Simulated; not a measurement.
# C2H6Cl2InN: a spread of methods and bases, part 2 of 2

Gaussian basis; the settings change from run to run. The steps go on from the part before.

## 6. r2SCAN0/def2-SVP

Contents of in.yaml:

```yaml
crystal:
  periodic: [false, false, false]
  atoms:
    - {symbol: C, position_ang: [0.600572, -0.420664, -1.278369]}
    - {symbol: N, position_ang: [0.042803, -0.040855, -0.005437]}
    - {symbol: C, position_ang: [0.679880, -0.661958, 1.127731]}
    - {symbol: In, position_ang: [-1.463967, 1.237746, 0.172312]}
    - {symbol: Cl, position_ang: [-2.416242, 2.187196, -1.703851]}
    - {symbol: Cl, position_ang: [-2.287673, 1.788633, 2.257077]}
    - {symbol: H, position_ang: [0.522283, -1.505319, -1.441376]}
    - {symbol: H, position_ang: [1.665624, -0.155024, -1.344380]}
    - {symbol: H, position_ang: [0.082668, 0.076800, -2.101098]}
    - {symbol: H, position_ang: [1.748558, -0.407247, 1.175837]}
    - {symbol: H, position_ang: [0.605834, -1.757908, 1.076814]}
    - {symbol: H, position_ang: [0.219660, -0.341400, 2.064750]}
basis:
  gaussian: {orbitals: def2-SVP}
hamiltonian: {xc: {name: r2SCAN0}}
output: {forces: true}
```

Run with:

```
$ dft run in.yaml --threads 2 --pin off --events-out ev --progress --plain --max-ram 22528MiB --backend cpu
```

The program printed:

```text
Functional definition: r2SCAN0
  name "r2SCAN0"
  cite "Bursch, Neugebauer, Ehlert & Grimme, J. Chem. Phys. 156, 134105 (2022) doi:10.1063/5.0086040"
  cite "Furness, Kaplan, Ning, Perdew & Sun, J. Phys. Chem. Lett. 11, 8208 (2020) doi:10.1021/acs.jpclett.0c02405"
  cite "Furness, Kaplan, Ning, Perdew & Sun, J. Phys. Chem. Lett. 11, 9248 (2020) doi:10.1021/acs.jpclett.0c03077"
  parent r2scan
  parameter a = 0.25
  parameter k0 = 0.174
  parameter k1 = 0.065
  parameter a1 = 4.9479
  exchange = (1 - a)*r2scan_x(k0 = k0, k1 = k1, a1 = a1) + a*exact_x
  correlation = r2scan_c
1403 factors; integrals over basis functions are off by at most 1.4e-3 eV
mean field evaluation 1: about -33862.5079 eV, gradient 5.3e1 eV
mean field evaluation 2: about -33840.1185 eV, gradient 1.0e2 eV
mean field evaluation 4: about -33869.4598 eV, gradient 4.9e0 eV
mean field evaluation 8: about -33869.7614 eV, gradient 2.4e-1 eV
mean field evaluation 16: about -33869.7616 eV, gradient 4.3e-5 eV
mean field -33869.76156690 eV, -1244.6907798346 hartree, gradient 4.5e-5 eV, S^2 0.000000; 0 other end points of the search recorded, 0 dependent functions left out
the calculation of the forces begins
reference -33869.76157846 eV, -1244.6907802595 hartree; 40, 40 occupied and 94, 94 virtual orbitals, 1403 factors
Total energy: -33869.76157846 eV, -1244.6907802595 hartree
Atom 0 at     0.600572    -0.420664    -1.278369 Å, force    -0.087107     0.057496     0.211335 eV/Å
Atom 1 at     0.042803    -0.040855    -0.005437 Å, force     0.212184    -0.177322    -0.024781 eV/Å
Atom 2 at     0.679880    -0.661958     1.127731 Å, force    -0.099928     0.097774    -0.189737 eV/Å
Atom 3 at    -1.463967     1.237746     0.172312 Å, force     0.074542    -0.063294    -0.008781 eV/Å
Atom 4 at    -2.416242     2.187196    -1.703851 Å, force    -0.120528     0.119850    -0.234847 eV/Å
Atom 5 at    -2.287673     1.788633     2.257077 Å, force    -0.104268     0.070049     0.261322 eV/Å
Atom 6 at     0.522283    -1.505319    -1.441376 Å, force     0.001076    -0.124365    -0.040561 eV/Å
Atom 7 at     1.665624    -0.155024    -1.344380 Å, force     0.125337     0.022497    -0.029728 eV/Å
Atom 8 at     0.082668     0.076800    -2.101098 Å, force    -0.069182     0.066666    -0.106922 eV/Å
Atom 9 at     1.748558    -0.407247     1.175837 Å, force     0.127195     0.016798     0.025410 eV/Å
Atom 10 at     0.605834    -1.757908     1.076814 Å, force     0.002649    -0.129759     0.014894 eV/Å
Atom 11 at     0.219660    -0.341400     2.064750 Å, force    -0.061968     0.043611     0.122394 eV/Å
Dipole moment:     0.449284    -0.377683    -0.052550 e Å
```

Run time: 7 s. Hardware: 2 threads of AMD EPYC 7R13, shared host.

Largest force 0.290 eV/Å, dipole 2.83 D.

## 7. PBE0/def2-mTZVP

Edit in.yaml of step 6 so:

```diff
@@ -16,4 +16,3 @@
 basis:
-  gaussian: {orbitals: def2-SVP}
-hamiltonian: {xc: {name: r2SCAN0}}
-output: {forces: true}
+  gaussian: {orbitals: def2-mTZVP}
+hamiltonian: {xc: {name: PBE0}}
```

Launched as before.

The program printed:

```text
Functional definition: PBE0
  name "PBE0"
  cite "Adamo & Barone, J. Chem. Phys. 110, 6158 (1999) doi:10.1063/1.478522"
  cite "Perdew, Burke & Ernzerhof, Phys. Rev. Lett. 77, 3865 (1996) doi:10.1103/PhysRevLett.77.3865"
  parent pbe
  parameter a = 0.25
  parameter kappa = 0.804
  parameter beta = 0.06672455060314922
  exchange = (1 - a)*pbe_x(kappa = kappa, mu = beta*pi^2/3) + a*exact_x
  correlation = pbe_c(beta = beta)
1663 factors; their error is unknown
mean field evaluation 1: about -33861.6420 eV, gradient 6.9e1 eV
mean field evaluation 2: about -33816.1766 eV, gradient 1.4e2 eV
mean field evaluation 4: about -33872.3134 eV, gradient 8.5e0 eV
mean field evaluation 8: about -33872.4697 eV, gradient 2.1e-1 eV
mean field evaluation 16: about -33872.6013 eV, gradient 9.7e-5 eV
mean field -33872.60134938 eV, -1244.7951399157 hartree, gradient 2.9e-5 eV, S^2 0.000000; 0 other end points of the search recorded, 0 dependent functions left out
reference -33872.60139381 eV, -1244.7951415487 hartree; 40, 40 occupied and 115, 115 virtual orbitals, 1663 factors
Total energy: -33872.60139381 eV, -1244.7951415487 hartree
```

Wall time 3.5 s (2 threads of AMD EPYC 7R13, shared host).

## 8. B3LYP5/def2-TZVPP

Options: multiplicity 3, atoms shaken by 0.08 Å, a point charge of -1.00 e beside it, the search for lower states set to light.

Contents of in.yaml:

```yaml
crystal:
  periodic: [false, false, false]
  atoms:
    - {symbol: C, position_ang: [0.632673, -0.441360, -1.307691]}
    - {symbol: N, position_ang: [0.063625, -0.086251, -0.014110]}
    - {symbol: C, position_ang: [0.709143, -0.874152, 1.026504]}
    - {symbol: In, position_ang: [-1.484403, 1.268344, 0.153975]}
    - {symbol: Cl, position_ang: [-2.405889, 2.096292, -1.744732]}
    - {symbol: Cl, position_ang: [-2.285962, 1.824520, 2.180146]}
    - {symbol: H, position_ang: [0.587816, -1.541532, -1.356698]}
    - {symbol: H, position_ang: [1.697188, -0.215475, -1.372148]}
    - {symbol: H, position_ang: [0.010012, 0.108450, -2.311394]}
    - {symbol: H, position_ang: [1.692915, -0.331561, 1.197721]}
    - {symbol: H, position_ang: [0.519041, -1.752479, 0.906901]}
    - {symbol: H, position_ang: [0.210899, -0.447139, 2.083563]}
basis:
  gaussian: {orbitals: def2-TZVPP, point_charges: [{charge: -1.00, position_ang: [4.217, -0.001, 0.014]}]}
magnetization: {spin_polarized: true, initial_magnetization: 2}
hamiltonian: {xc: {name: B3LYP5}}
scf: {lower_state_search: light}
output: {forces: true}
```

Run with:

```
$ dft run in.yaml --threads 2 --pin off --events-out ev --progress --plain --max-ram 22528MiB --backend cuda --devices 0, --max-vram 18GiB
```

The program printed:

```text
Functional definition: B3LYP5
  name "B3LYP5"
  cite "Stephens, Devlin, Chabalowski & Frisch, J. Phys. Chem. 98, 11623 (1994) doi:10.1021/j100096a001"
  cite "Becke, Phys. Rev. A 38, 3098 (1988) doi:10.1103/PhysRevA.38.3098"
  cite "Lee, Yang & Parr, Phys. Rev. B 37, 785 (1988) doi:10.1103/PhysRevB.37.785"
  cite "Vosko, Wilk & Nusair, Can. J. Phys. 58, 1200 (1980) doi:10.1139/p80-159"
  parameter a0 = 0.2
  parameter ax = 0.72
  parameter ac = 0.81
  exchange = (1 - a0 - ax)*slater_x + ax*b88_x + a0*exact_x
  correlation = (1 - ac)*vwn5_c + ac*lyp_c
1960 factors; their error is unknown
mean field evaluation 1: about -33868.2583 eV, gradient 4.2e1 eV
mean field evaluation 2: about -33862.5306 eV, gradient 5.4e1 eV
mean field evaluation 4: about -33876.4350 eV, gradient 4.1e0 eV
mean field evaluation 8: about -33876.5034 eV, gradient 1.3e-1 eV
mean field evaluation 16: about -33876.5766 eV, gradient 1.9e-3 eV
mean field evaluation 32: about -33875.8164 eV, gradient 5.2e0 eV
mean field -33876.57660784 eV, -1244.9412279699 hartree, gradient 2.1e-5 eV, S^2 2.006049; 2 other end points of the search recorded, 0 dependent functions left out
the calculation of the forces begins
reference -33876.57692665 eV, -1244.9412396858 hartree; 41, 39 occupied and 270, 272 virtual orbitals, 1960 factors
Total energy: -33876.57692665 eV, -1244.9412396858 hartree
Atom 0 at     0.632673    -0.441360    -1.307691 Å, force    -2.043021     0.924214    -2.385445 eV/Å
Atom 1 at     0.063625    -0.086251    -0.014110 Å, force     3.284271    -2.523475    -1.476773 eV/Å
Atom 2 at     0.709143    -0.874152     1.026504 Å, force     0.531456    13.989851     4.902746 eV/Å
Atom 3 at    -1.484403     1.268344     0.153975 Å, force    -0.339242     0.627507    -0.071568 eV/Å
Atom 4 at    -2.405889     2.096292    -1.744732 Å, force    -1.244278     1.072904    -2.560213 eV/Å
Atom 5 at    -2.285962     1.824520     2.180146 Å, force    -1.191716     0.788604     3.016681 eV/Å
Atom 6 at     0.587816    -1.541532    -1.356698 Å, force    -0.121969     0.190427    -0.463864 eV/Å
Atom 7 at     1.697188    -0.215475    -1.372148 Å, force     0.275870     0.372632     0.224352 eV/Å
Atom 8 at     0.010012     0.108450    -2.311394 Å, force     1.742324    -1.636174     3.171796 eV/Å
Atom 9 at     1.692915    -0.331561     1.197721 Å, force    -0.047642    -1.821265    -0.776233 eV/Å
Atom 10 at     0.519041    -1.752479     0.906901 Å, force    -0.926801   -10.371939    -1.199837 eV/Å
Atom 11 at     0.210899    -0.447139     2.083563 Å, force     0.654842    -1.527334    -2.373119 eV/Å
Dipole moment:     1.973119    -1.292389    -0.146227 e Å
```

Run time: 3.6 s. Hardware: 1 × H100 (card shared with other runs) with 2 threads of AMD EPYC 7R13, shared host; peak host memory 1 GiB.

Largest force 14.834 eV/Å, dipole 11.35 D, ⟨S²⟩ 2.006.

## 9. r2SCAN50/ANO-RCC-VTZP

Set apart from the defaults: charge -1, multiplicity 2, D4 dispersion.

Contents of in.yaml:

```yaml
crystal:
  periodic: [false, false, false]
  atoms:
    - {symbol: C, position_ang: [0.600572, -0.420664, -1.278369]}
    - {symbol: N, position_ang: [0.042803, -0.040855, -0.005437]}
    - {symbol: C, position_ang: [0.679880, -0.661958, 1.127731]}
    - {symbol: In, position_ang: [-1.463967, 1.237746, 0.172312]}
    - {symbol: Cl, position_ang: [-2.416242, 2.187196, -1.703851]}
    - {symbol: Cl, position_ang: [-2.287673, 1.788633, 2.257077]}
    - {symbol: H, position_ang: [0.522283, -1.505319, -1.441376]}
    - {symbol: H, position_ang: [1.665624, -0.155024, -1.344380]}
    - {symbol: H, position_ang: [0.082668, 0.076800, -2.101098]}
    - {symbol: H, position_ang: [1.748558, -0.407247, 1.175837]}
    - {symbol: H, position_ang: [0.605834, -1.757908, 1.076814]}
    - {symbol: H, position_ang: [0.219660, -0.341400, 2.064750]}
basis:
  gaussian: {orbitals: ANO-RCC-VTZP}
total_charge: -1
magnetization: {spin_polarized: true, initial_magnetization: 1}
hamiltonian: {xc: {name: r2SCAN50}, dispersion: d4}
```

Launched as before.

The program printed:

```text
Functional definition: r2SCAN50
  name "r2SCAN50"
  cite "Bursch, Neugebauer, Ehlert & Grimme, J. Chem. Phys. 156, 134105 (2022) doi:10.1063/5.0086040"
  cite "Furness, Kaplan, Ning, Perdew & Sun, J. Phys. Chem. Lett. 11, 8208 (2020) doi:10.1021/acs.jpclett.0c02405"
  cite "Furness, Kaplan, Ning, Perdew & Sun, J. Phys. Chem. Lett. 11, 9248 (2020) doi:10.1021/acs.jpclett.0c03077"
  parent r2scan
  parameter a = 0.5
  parameter k0 = 0.174
  parameter k1 = 0.065
  parameter a1 = 4.9479
  exchange = (1 - a)*r2scan_x(k0 = k0, k1 = k1, a1 = a1) + a*exact_x
  correlation = r2scan_c
2796 factors; their error is unknown
mean field evaluation 1: about -188809.7751 eV, gradient 2.6e1 eV
mean field evaluation 2: about -188809.0623 eV, gradient 3.1e1 eV
mean field evaluation 4: about -188813.1671 eV, gradient 1.7e0 eV
mean field evaluation 8: about -188813.1825 eV, gradient 7.0e-2 eV
mean field evaluation 16: about -188813.6119 eV, gradient 3.8e-3 eV
mean field evaluation 32: about -188813.6119 eV, gradient 1.9e-5 eV
mean field -188813.61189872 eV, -6938.7722548152 hartree, gradient 1.9e-5 eV, S^2 0.755937; 2 other end points of the search recorded, 0 dependent functions left out
reference -188813.61192812 eV, -6938.7722558957 hartree; 55, 54 occupied and 255, 256 virtual orbitals, 2796 factors
Total energy: -188813.73283771 eV, -6938.7766992411 hartree
Relativity: scalar
```

It took 11 s on 1 × H100 (card shared with other runs) with 2 threads of AMD EPYC 7R13, shared host; peak host memory 1.4 GiB.

⟨S²⟩ 0.756.

## 10. SPW92/STO-3G

Set apart from the defaults: relativity set to scalar, high accuracy.

Edit in.yaml of step 9 so:

```diff
@@ -16,5 +16,4 @@
 basis:
-  gaussian: {orbitals: ANO-RCC-VTZP}
-total_charge: -1
-magnetization: {spin_polarized: true, initial_magnetization: 1}
-hamiltonian: {xc: {name: r2SCAN50}, dispersion: d4}
+  gaussian: {orbitals: STO-3G}
+hamiltonian: {xc: {name: SPW92}, pseudopotentials: {relativity: scalar}}
+accuracy: high
```

Run with:

```
$ dft run in.yaml --threads 2 --pin off --events-out ev --progress --plain --max-ram 22528MiB --backend cpu
```

The program printed:

```text
Functional definition: SPW92
  name "SPW92"
  cite "Dirac, Proc. Camb. Phil. Soc. 26, 376 (1930) doi:10.1017/S0305004100016108"
  cite "Slater, Phys. Rev. 81, 385 (1951) doi:10.1103/PhysRev.81.385"
  cite "Perdew & Wang, Phys. Rev. B 45, 13244 (1992) doi:10.1103/PhysRevB.45.13244"
  exchange = slater_x
  correlation = pw_c
1368 factors; integrals over basis functions are off by at most 3.6e-8 eV
mean field evaluation 1: about -185485.4758 eV, gradient 4.8e1 eV
mean field evaluation 2: about -185464.1776 eV, gradient 8.4e1 eV
mean field evaluation 4: about -185494.5077 eV, gradient 6.8e0 eV
mean field evaluation 8: about -185494.6512 eV, gradient 3.7e-1 eV
mean field evaluation 16: about -185494.6518 eV, gradient 2.1e-5 eV
mean field -185494.65182738 eV, -6816.8027218655 hartree, gradient 7.4e-8 eV, S^2 0.000000; 0 other end points of the search recorded, 0 dependent functions left out
reference -185494.65183015 eV, -6816.8027219671 hartree; 54, 54 occupied and 12, 12 virtual orbitals, 1368 factors
Total energy: -185494.65183015 eV, -6816.8027219671 hartree
Relativity: scalar
```

It took 2.1 s on 2 threads of AMD EPYC 7R13, shared host.

## 11. The runs in one table

```csv
level,charge,multiplicity,geometry,functions,energy (eV),time
rPW86-PBE/def2-TZVP,0,1,relaxed,253,-33920.427,9.5 s
RPA/def2-SVPD,0,1,"relaxed, point charge",194,-33821.822,22 s
BHLYP/def2-SVP,0,1,shaken,134,-33858.658,4.4 s
RPBE/x2c-TZVPPall,1,2,relaxed,321,-188811.148,20 s
r2SCAN0/def2-SVP,0,1,relaxed,134,-33869.762,7 s
PBE0/def2-mTZVP,0,1,relaxed,155,-33872.601,3.5 s
B3LYP5/def2-TZVPP,0,3,"shaken, point charge",311,-33876.577,3.6 s
r2SCAN50/ANO-RCC-VTZP,-1,2,relaxed,310,-188813.733,11 s
SPW92/STO-3G,0,1,relaxed,66,-185494.652,2.1 s
```

## 12. Summary of results

This closing draws on all 2 parts.

| quantity | value |
| --- | --- |
| runs | 9 |
| quickest | SPW92/STO-3G, 2.1 s |
| slowest | RPA/def2-SVPD, 22 s |
| spread of total energies, same state and geometry | 151624.9 eV |
| dipole, same state and geometry | 2.83 to 2.93 D |

In words: RPA/def2-SVPD took 10 times as long as SPW92/STO-3G. The jobs differ in tasks and options as well as level. The totals spread over 151625 eV; they can't be compared across methods or bases. Some of these runs are scalar-relativistic and others not, which shifts the totals of all-electron atoms past neon by eV; core potentials, where a basis has them, take the core out of the total altogether. At the PBE0-D4/def2-TZVP geometry and in the same state, runs without warnings or point charges leave forces up to 0.60 eV/Å (rPW86-PBE/def2-TZVP), against 31.1 eV/Å where the atoms were moved.
